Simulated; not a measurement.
# Al2O3: a test of stability by relaxation

Aim: for Al2O3, relax the cell and disturb the structure and relax it again.

Program: an electronic-structure code. Level of theory: DFT r2SCAN, scalar-relativistic, plane waves, PAW. These are calculated values, not measurements.

### Step 1. The starting structure

Symmetry: C2/c, No. 15, monoclinic system. The conventional cell has a = 8.867 Å, b = 5.740 Å, c = 5.146 Å, α = 90.00°, β = 115.17°, γ = 90.00°. Around Al (site symmetry 1) lie 5 O at 1.78 to 2.02 Å. O (site symmetry 1) has 3 Al at 1.78 to 1.89 Å in its first shell of neighbours. Around O (site symmetry 2) lie 4 Al at 1.88 to 2.02 Å.

Coordinates:

```
Al O
1.0
     4.43348   -2.86990    0.00000
     4.43348    2.86990    0.00000
    -2.18855    0.00000    4.65786
Al O
4 6
Cartesian
  0.1946 0.5316 2.7064
  6.4838 -0.5316 1.9514
  1.2889 -0.5316 0.3775
  5.3895 0.5316 4.2804
  1.7649 0.6086 1.6533
  3.8863 2.6251 1.1645
  6.0078 0.6086 0.6756
  4.9135 -0.6086 3.0045
  2.7921 -2.6251 3.4934
  0.6706 -0.6086 3.9822
```

Source of the structure: the Materials Project (structure only).

### Step 2. Quick check of gap, pressure and forces

Input file input.yaml:

```yaml
crystal:
  lattice:
    - [4.4334771845, -2.8698963189, 0.0]
    - [4.4334771845, 2.8698963189, 0.0]
    - [-2.1885524425, 0.0, 4.657856567]
  atoms:
    - { symbol: Al, position: [0.072749, 0.257976, 0.581043] }
    - { symbol: Al, position: [0.927251, 0.742024, 0.418957] }
    - { symbol: Al, position: [0.257976, 0.072749, 0.081043] }
    - { symbol: Al, position: [0.742024, 0.927251, 0.918957] }
    - { symbol: O, position: [0.180622, 0.392686, 0.354953] }
    - { symbol: O, position: [0.042642, 0.957358, 0.25] }
    - { symbol: O, position: [0.607314, 0.819378, 0.145047] }
    - { symbol: O, position: [0.819378, 0.607314, 0.645047] }
    - { symbol: O, position: [0.957358, 0.042642, 0.75] }
    - { symbol: O, position: [0.392686, 0.180622, 0.854953] }
basis:
  ecutwfc: 500
kpoints:
  mp_grid: { grid: [4, 4, 4] }
hamiltonian:
  xc: r2scan
scf:
  occupations: { method: gaussian, width: 0.1 }
output:
  forces: true
  stress: true
  eigenvalues: true
```

Run with:

```sh
$ dft run input.yaml --threads 2 --pin off --max-ram 5120MiB --backend cpu --events-out ev --progress --plain --runs-dir out
```

Output, cut to the lines that bear on the results:

```text
[...]
SCF converged after 8 iterations
Free energy (F): -5589.173076 eV
[...]
E sigma→0 (E₀):  -5589.173076 eV
Fermi energy:    5.787938 eV
[...]
--- Forces (eV/Å), atoms counted from 1 ---
  atom   1  Al     0.03720321    -0.05900708    -0.00901999
  atom   2  Al    -0.03720321     0.05900708     0.00901999
  atom   3  Al     0.03720321     0.05900708    -0.00901999
  atom   4  Al    -0.03720321    -0.05900708     0.00901999
  atom   5  O     -0.17839303     0.11904444    -0.06828215
  atom   6  O      0.00000000     0.15868175     0.00000000
  atom   7  O      0.17839303     0.11904444     0.06828215
  atom   8  O      0.17839303    -0.11904444     0.06828215
[...]
--- Stress (GPa, compression-positive) ---
       -4.389170       0.000000       0.434626
        0.000000      -4.820563       0.000000
        0.434691       0.000000      -4.482006
  P = ⅓ Tr σ = -4.5639 GPa (-45.639 kbar)
--- Band table (eV; the first three rows and the last of 24) ---
[...]
```

It took 2.4 s on 2 threads of AMD EPYC 9R45 (Zen 5), shared host; peak memory 0.74 GiB.

Read-out: pressure -4.6 GPa, largest force 0.23 eV/Å, gap on this mesh 5.25 eV. The gap decides the next run's mesh: 6×6×6 points and a smearing of 0.02 eV.

(Continued in part 2 of 4.)
